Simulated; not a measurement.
# F₄H₂O₂W: one molecule under many settings

How do the results and run time of F₄H₂O₂W respond when the settings are drawn wide?

Computed with an electronic-structure code, Gaussian basis. Level: the settings change from run to run.

**1. The geometry**

The structure was relaxed beforehand with PBE0-D4 in a triple-zeta def2 set. W takes a core potential in def2 sets; no spin-orbit term is included.

SMILES `[OH][W]([OH])([F])([F])([F])[F]`, 9 atoms, charge 0, spin multiplicity 1.

Atoms are counted from 1 here; the program's logs count them from 0.

Bond lengths: O1–W2 1.841 Å, O1–H8 0.958 Å, W2–O3 1.841 Å, W2–F4 1.861 Å, W2–F5 1.861 Å, W2–F6 1.857 Å, W2–F7 1.857 Å, O3–H9 0.958 Å. Angles: W2–O1–H8 141.4°, O1–W2–O3 94.8°, O1–W2–F4 90.1°, O1–W2–F5 175.0°, O1–W2–F6 92.1°, O1–W2–F7 92.1°, O3–W2–F4 175.1°, O3–W2–F5 90.2°, O3–W2–F6 92.1°, O3–W2–F7 92.1°, F4–W2–F5 84.9°, F4–W2–F6 87.7°, F4–W2–F7 87.7°, F5–W2–F6 87.7°, F5–W2–F7 87.7°, F6–W2–F7 173.8°, W2–O3–H9 141.8°.

**2. revPBE0/ANO-RCC-VTZP**

Set apart from the defaults: multiplicity 3, atoms shaken by 0.15 Å, a point charge of 0.50 e beside it, D4 dispersion.

in.yaml

```yaml
crystal:
  periodic: [false, false, false]
  atoms:
    - {symbol: O, position_ang: [-0.731275, -1.446012, 0.113417]}
    - {symbol: W, position_ang: [0.007874, 0.299774, -0.319983]}
    - {symbol: O, position_ang: [1.306235, -0.280439, 1.354034]}
    - {symbol: F, position_ang: [-1.125123, 0.516421, -1.472740]}
    - {symbol: F, position_ang: [0.533058, 1.813859, -0.733678]}
    - {symbol: F, position_ang: [-1.138002, 1.024733, 0.916635]}
    - {symbol: F, position_ang: [1.140097, -0.471049, -1.378736]}
    - {symbol: H, position_ang: [-1.690496, -1.968506, -0.187880]}
    - {symbol: H, position_ang: [1.972496, 0.402672, 1.716070]}
basis:
  gaussian: {orbitals: ANO-RCC-VTZP, point_charges: [{charge: 0.50, position_ang: [5.035, -0.327, -0.525]}]}
magnetization: {spin_polarized: true, initial_magnetization: 2}
hamiltonian: {xc: {name: revPBE0}, dispersion: d4}
```

Run with:

```console
$ dft run in.yaml --threads 4 --pin off --events-out ev --progress --plain --max-ram 11315MiB
```

What it wrote:

```text
Functional definition: revPBE0
  name "revPBE0"
  cite "Zhang & Yang, Phys. Rev. Lett. 80, 890 (1998) doi:10.1103/PhysRevLett.80.890"
  cite "Adamo & Barone, J. Chem. Phys. 110, 6158 (1999) doi:10.1063/1.478522"
  cite "Perdew, Burke & Ernzerhof, Phys. Rev. Lett. 77, 3865 (1996) doi:10.1103/PhysRevLett.77.3865"
  parameter a = 0.25
  parameter kappa = 1.245
  parameter beta = 0.06672455060314922
  exchange = (1 - a)*pbe_x(kappa = kappa, mu = beta*pi^2/3) + a*exact_x
  correlation = pbe_c(beta = beta)
2677 factors; their error is unknown
mean field evaluation 1: about -454337.1408 eV, gradient 6.4e1 eV
mean field evaluation 2: about -454197.4122 eV, gradient 1.8e2 eV
mean field evaluation 4: about -454348.1035 eV, gradient 1.0e1 eV
mean field evaluation 8: about -454348.3908 eV, gradient 8.9e0 eV
mean field evaluation 16: about -454349.3135 eV, gradient 2.8e-1 eV
mean field evaluation 32: about -454349.3139 eV, gradient 1.3e-3 eV
mean field evaluation 64: about -454349.0819 eV, gradient 4.2e0 eV
mean field -454349.31394643 eV, -16697.0293185053 hartree, gradient 8.7e-6 eV, S^2 2.015181; 6 other end points of the search recorded, 0 dependent functions left out
reference -454349.31402669 eV, -16697.0293214548 hartree; 65, 63 occupied and 247, 249 virtual orbitals, 2677 factors
Total energy: -454349.79763704 eV, -16697.0470938071 hartree
Relativity: scalar
```

It took 2.7 min on 4 threads of Arm Neoverse V2, shared host; peak memory 4.2 GiB.

⟨S²⟩ 2.015.

**3. r2SCAN0/ANO-RCC-VTZP**

Set apart from the defaults: atoms shaken by 0.15 Å, a point charge of 1.00 e beside it, D3(BJ) with three-body dispersion, the search for lower states set to full.

in.yaml

```yaml
crystal:
  periodic: [false, false, false]
  atoms:
    - {symbol: O, position_ang: [-0.723583, -1.511130, 0.175940]}
    - {symbol: W, position_ang: [-0.063222, 0.085926, -0.265651]}
    - {symbol: O, position_ang: [1.266025, 0.103691, 1.191181]}
    - {symbol: F, position_ang: [-1.050767, 0.743625, -1.655580]}
    - {symbol: F, position_ang: [0.844868, 1.800309, -0.751785]}
    - {symbol: F, position_ang: [-1.197210, 1.126011, 0.971370]}
    - {symbol: F, position_ang: [1.162325, -0.570000, -1.373111]}
    - {symbol: H, position_ang: [-1.317774, -2.141188, -0.540642]}
    - {symbol: H, position_ang: [1.882587, 0.209363, 1.884280]}
basis:
  gaussian: {orbitals: ANO-RCC-VTZP, point_charges: [{charge: 1.00, position_ang: [4.958, 0.941, -0.696]}]}
hamiltonian: {xc: {name: r2SCAN0}, dispersion: d3bjatm}
scf: {lower_state_search: full}
output: {forces: true}
```

Same command.

What it wrote:

```text
Functional definition: r2SCAN0
  name "r2SCAN0"
  cite "Bursch, Neugebauer, Ehlert & Grimme, J. Chem. Phys. 156, 134105 (2022) doi:10.1063/5.0086040"
  cite "Furness, Kaplan, Ning, Perdew & Sun, J. Phys. Chem. Lett. 11, 8208 (2020) doi:10.1021/acs.jpclett.0c02405"
  cite "Furness, Kaplan, Ning, Perdew & Sun, J. Phys. Chem. Lett. 11, 9248 (2020) doi:10.1021/acs.jpclett.0c03077"
  parent r2scan
  parameter a = 0.25
  parameter k0 = 0.174
  parameter k1 = 0.065
  parameter a1 = 4.9479
  exchange = (1 - a)*r2scan_x(k0 = k0, k1 = k1, a1 = a1) + a*exact_x
  correlation = r2scan_c
2677 factors; their error is unknown
mean field evaluation 1: about -454327.1389 eV, gradient 1.2e2 eV
mean field evaluation 2: about -454063.6475 eV, gradient 4.1e2 eV
mean field evaluation 4: about -454344.8260 eV, gradient 3.3e1 eV
mean field evaluation 8: about -454346.4345 eV, gradient 5.9e-1 eV
mean field evaluation 16: about -454347.0240 eV, gradient 7.7e-3 eV
mean field evaluation 32: about -454298.3550 eV, gradient 9.4e1 eV
mean field evaluation 64: about -454346.4381 eV, gradient 9.6e-1 eV
mean field evaluation 96: about -454347.0240 eV, gradient 9.4e-4 eV
mean field -454347.02399584 eV, -16696.9451643732 hartree, gradient 4.5e-5 eV, S^2 0.000000; 4 other end points of the search recorded, 0 dependent functions left out
the calculation of the forces begins
reference -454347.02402638 eV, -16696.9451654955 hartree; 64, 64 occupied and 248, 248 virtual orbitals, 2677 factors
Total energy: -454347.08173745 eV, -16696.9472863381 hartree
Relativity: scalar
Atom 0 at    -0.723583    -1.511130     0.175940 Å, force    -3.569385    -3.797767    -3.727614 eV/Å
Atom 1 at    -0.063222     0.085926    -0.265651 Å, force     1.969207     8.564083     5.550620 eV/Å
Atom 2 at     1.266025     0.103691     1.191181 Å, force    -2.994707    -1.177383    -3.495789 eV/Å
Atom 3 at    -1.050767     0.743625    -1.655580 Å, force    -0.293295    -1.643331     0.748756 eV/Å
Atom 4 at     0.844868     1.800309    -0.751785 Å, force    -0.512200    -1.684627     0.723907 eV/Å
Atom 5 at    -1.197210     1.126011     0.971370 Å, force     1.677816    -1.994327    -2.319755 eV/Å
Atom 6 at     1.162325    -0.570000    -1.373111 Å, force     1.163246    -1.238909    -1.461073 eV/Å
Atom 7 at    -1.317774    -2.141188    -0.540642 Å, force     2.500164     2.482810     3.328671 eV/Å
Atom 8 at     1.882587     0.209363     1.884280 Å, force     0.260496     0.413524     0.717907 eV/Å
Dipole moment:    -0.509050    -1.253526     0.089584 e Å
```

It took 1.7 min on 4 threads of Arm Neoverse V2, shared host; peak memory 2.7 GiB.

Largest force 10.394 eV/Å, dipole 6.51 D.

**4. BLYP/def2-mTZVPP**

Set apart from the defaults: finite nuclei, D3(BJ) dispersion, the search for lower states set to light.

in.yaml

```yaml
crystal:
  periodic: [false, false, false]
  atoms:
    - {symbol: O, position_ang: [-0.840661, -1.459543, 0.089669]}
    - {symbol: W, position_ang: [-0.039114, 0.179597, -0.157302]}
    - {symbol: O, position_ang: [1.167394, -0.029752, 1.217212]}
    - {symbol: F, position_ang: [-1.193469, 0.535029, -1.573404]}
    - {symbol: F, position_ang: [0.667007, 1.860877, -0.529891]}
    - {symbol: F, position_ang: [-1.263501, 1.022187, 0.955627]}
    - {symbol: F, position_ang: [1.153167, -0.514671, -1.399941]}
    - {symbol: H, position_ang: [-1.537458, -2.013474, -0.264442]}
    - {symbol: H, position_ang: [1.886644, 0.419760, 1.662482]}
basis:
  gaussian: {orbitals: def2-mTZVPP, nuclear_model: gaussian}
hamiltonian: {xc: {name: BLYP}, dispersion: d3bj}
scf: {lower_state_search: light}
```

Launched as before.

What it wrote:

```text
Functional definition: BLYP
  name "BLYP"
  cite "Becke, Phys. Rev. A 38, 3098 (1988) doi:10.1103/PhysRevA.38.3098"
  cite "Lee, Yang & Parr, Phys. Rev. B 37, 785 (1988) doi:10.1103/PhysRevB.37.785"
  parameter beta = 0.0042
  parameter a = 0.04918
  parameter b = 0.132
  parameter c = 0.2533
  parameter d = 0.349
  exchange = b88_x(beta = beta)
  correlation = lyp_c(a = a, b = b, c = c, d = d)
1368 factors; their error is unknown
mean field evaluation 1: about -16808.2844 eV, gradient 1.3e2 eV
mean field evaluation 2: about -16531.7082 eV, gradient 3.7e2 eV
mean field evaluation 4: about -16826.1220 eV, gradient 6.0e1 eV
mean field evaluation 8: about -16831.9541 eV, gradient 8.4e-1 eV
mean field evaluation 16: about -16831.9490 eV, gradient 1.6e-3 eV
mean field -16831.94899361 eV, -618.5627164105 hartree, gradient 2.5e-5 eV, S^2 0.000000; 0 other end points of the search recorded, 0 dependent functions left out
reference -16831.94931149 eV, -618.5627280922 hartree; 34, 34 occupied and 156, 156 virtual orbitals, 1368 factors
Total energy: -16832.35655150 eV, -618.5776938865 hartree
```

Wall time 2.2 s (4 threads of Arm Neoverse V2, shared host).

**5. LC-wPBE/def2-mTZVP**

Options: atoms shaken by 0.15 Å, a grid of angular degree 47, the search for lower states set to off.

in.yaml

```yaml
crystal:
  periodic: [false, false, false]
  atoms:
    - {symbol: O, position_ang: [-0.529646, -1.507580, 0.139695]}
    - {symbol: W, position_ang: [-0.151575, -0.036173, -0.209351]}
    - {symbol: O, position_ang: [1.260951, 0.017954, 1.113158]}
    - {symbol: F, position_ang: [-1.121085, 0.370076, -1.693242]}
    - {symbol: F, position_ang: [0.649998, 1.951167, -0.715345]}
    - {symbol: F, position_ang: [-1.242909, 0.933787, 0.952652]}
    - {symbol: F, position_ang: [1.137412, -0.685560, -1.384331]}
    - {symbol: H, position_ang: [-1.392512, -2.323474, -0.096296]}
    - {symbol: H, position_ang: [1.996927, 0.541492, 1.597316]}
basis:
  gaussian: {orbitals: def2-mTZVP, final_grid: {core_spheres: 20, valence_spheres: 16, degree: 47}}
hamiltonian: {xc: {name: LC-wPBE}}
scf: {lower_state_search: off}
output: {forces: true}
```

The command is unchanged.

What it wrote:

```text
Functional definition: LC-wPBE
  name "LC-wPBE"
  cite "Vydrov & Scuseria, J. Chem. Phys. 125, 234109 (2006) doi:10.1063/1.2409292"
  cite "Heyd & Scuseria, J. Chem. Phys. 120, 7274 (2004) doi:10.1063/1.1668634"
  cite "Ernzerhof & Perdew, J. Chem. Phys. 109, 3313 (1998) doi:10.1063/1.476928"
  cite "Perdew, Burke & Ernzerhof, Phys. Rev. Lett. 77, 3865 (1996) doi:10.1103/PhysRevLett.77.3865"
  parent pbe
  parameter omega = 0.4/bohr
  exchange = pbe_x_sr(omega) + exact_x_lr(omega)
  correlation = pbe_c
these checks for a lower state are left out or cut short: stability, starts, cluster_reference, orbital_swaps, neighbouring_geometries, increment
1306 factors; their error is unknown
497 factors; integrals over basis functions are off by at most 1.6e-5 eV
mean field evaluation 1: about -16803.1698 eV, gradient 1.0e2 eV
mean field evaluation 2: about -16761.0186 eV, gradient 2.0e2 eV
mean field evaluation 4: about -16819.5212 eV, gradient 1.1e1 eV
mean field evaluation 8: about -16819.6942 eV, gradient 1.2e-1 eV
mean field evaluation 16: about -16819.6761 eV, gradient 1.4e-3 eV
mean field -16819.67608264 eV, -618.1116952510 hartree, gradient 1.9e-6 eV, S^2 0.000000; 0 other end points of the search recorded, 0 dependent functions left out
the calculation of the forces begins
reference -16819.67608264 eV, -618.1116952513 hartree; 34, 34 occupied and 132, 132 virtual orbitals, 1306 factors
Total energy: -16819.67608264 eV, -618.1116952513 hartree
Atom 0 at    -0.529646    -1.507580     0.139695 Å, force   -10.305021   -20.799838     2.790622 eV/Å
Atom 1 at    -0.151575    -0.036173    -0.209351 Å, force    11.106154    21.496100    -1.898238 eV/Å
Atom 2 at     1.260951     0.017954     1.113158 Å, force    -0.024205     0.418697     0.320432 eV/Å
Atom 3 at    -1.121085     0.370076    -1.693242 Å, force    -1.287370    -0.441815    -0.376390 eV/Å
Atom 4 at     0.649998     1.951167    -0.715345 Å, force    -0.978347    -2.476918     0.620417 eV/Å
Atom 5 at    -1.242909     0.933787     0.952652 Å, force    -0.632010    -0.568075    -0.214959 eV/Å
Atom 6 at     1.137412    -0.685560    -1.384331 Å, force     0.217906    -0.076465    -0.594849 eV/Å
Atom 7 at    -1.392512    -2.323474    -0.096296 Å, force     4.127855     3.383138     1.210991 eV/Å
Atom 8 at     1.996927     0.541492     1.597316 Å, force    -2.224962    -0.934825    -1.858025 eV/Å
Dipole moment:    -0.640500    -1.619739     0.580665 e Å
Checks for a lower state left out: stability, starts, cluster_reference, orbital_swaps, neighbouring_geometries, increment
```

Run time: 3.1 s. Hardware: 4 threads of Arm Neoverse V2, shared host.

Largest force 24.270 eV/Å, dipole 8.82 D.

[end of part 1 of 2]
